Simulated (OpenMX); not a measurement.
## MnO2 under changes of volume

One of the cells (9.253 Å³/atom); the others are scaled copies at fixed shape and fractional positions:

```
CELL_PARAMETERS angstrom
4.40042 0.00000 0.00000
0.00000 4.40042 0.00000
0.00000 0.00000 2.86708
ATOMIC_POSITIONS crystal
Mn 0.50000 0.50000 0.50000
Mn 0.00000 0.00000 0.00000
O 0.80492 0.19508 0.50000
O 0.69508 0.69508 0.00000
O 0.19508 0.80492 0.50000
O 0.30492 0.30492 0.00000
```

The cell is a database's computed one.

| Property | Result |
| --- | --- |
| Program | OpenMX 3.8.5 |
| Functional | PBE |
| Potentials or basis | OpenMX 2013 PBE set, Mn6.0-s2p2d1, O6.0-s2p2, fixed grid of 54 × 54 × 35 points |
| k mesh | 7 × 7 × 9 |
| Occupations | fermi-dirac, width 0.05 eV |
| Spin | collinear spin, ferromagnetic start |
| Starting moments | [4.0, 4.0, 0.0, 0.0, 0.0, 0.0] μB |

```csv
volume (Å³/atom),energy over the lowest point (meV/atom),moment (μB per cell),largest force (eV/Å)
8.698,?,?,?
8.883,57.50,5.88,0.468
9.068,33.17,5.91,0.358
9.253,16.00,5.94,0.260
9.438,5.27,5.97,0.171
9.623,0.12,5.99,0.088
9.808,0.00,6.00,0.018
```

**Question.** What does the run at 8.698 Å³/atom give?

**Answer.** Energy over the lowest point 89.67 meV/atom; moment 5.82 μB per cell; largest force 0.581 eV/Å.

Worked out: A Birch-Murnaghan fit of order 3 (a polynomial in V^(-2/3)) to the other rows has its minimum at 9.72 Å³/atom with B0 = V·E''(V) = 213 GPa and B' = 5.4 at fixed shape and positions, which overstates the stiffness. It gives 89.98 meV/atom at 8.698 Å³/atom, against the run's 89.67. A parabola through the other rows of the moment, of slope 0.229 μB per Å³/atom there, extrapolates to 5.84 μB, against the run's 5.82.

Energies are extrapolated to zero smearing.

Caveats: the transition metal has a single d function, too few for pressures, volumes and moments; the basis of atomic orbitals isn't converged, which shifts pressures, moduli and gaps; only a ferromagnetic start was run, and an antiferromagnetic order may lie lower in energy.

Timing: 7 timed runs behind this (PBE single point; inputs of 6 atoms) took 6.3 to 8.2 min of wall time each (median 6.7 min), on one thread of AMD EPYC 7R43 (Zen 3). Launch command: `openmx MnO2.dat -nt 1 > MnO2.std`. The hosts were shared, so the times are rough.
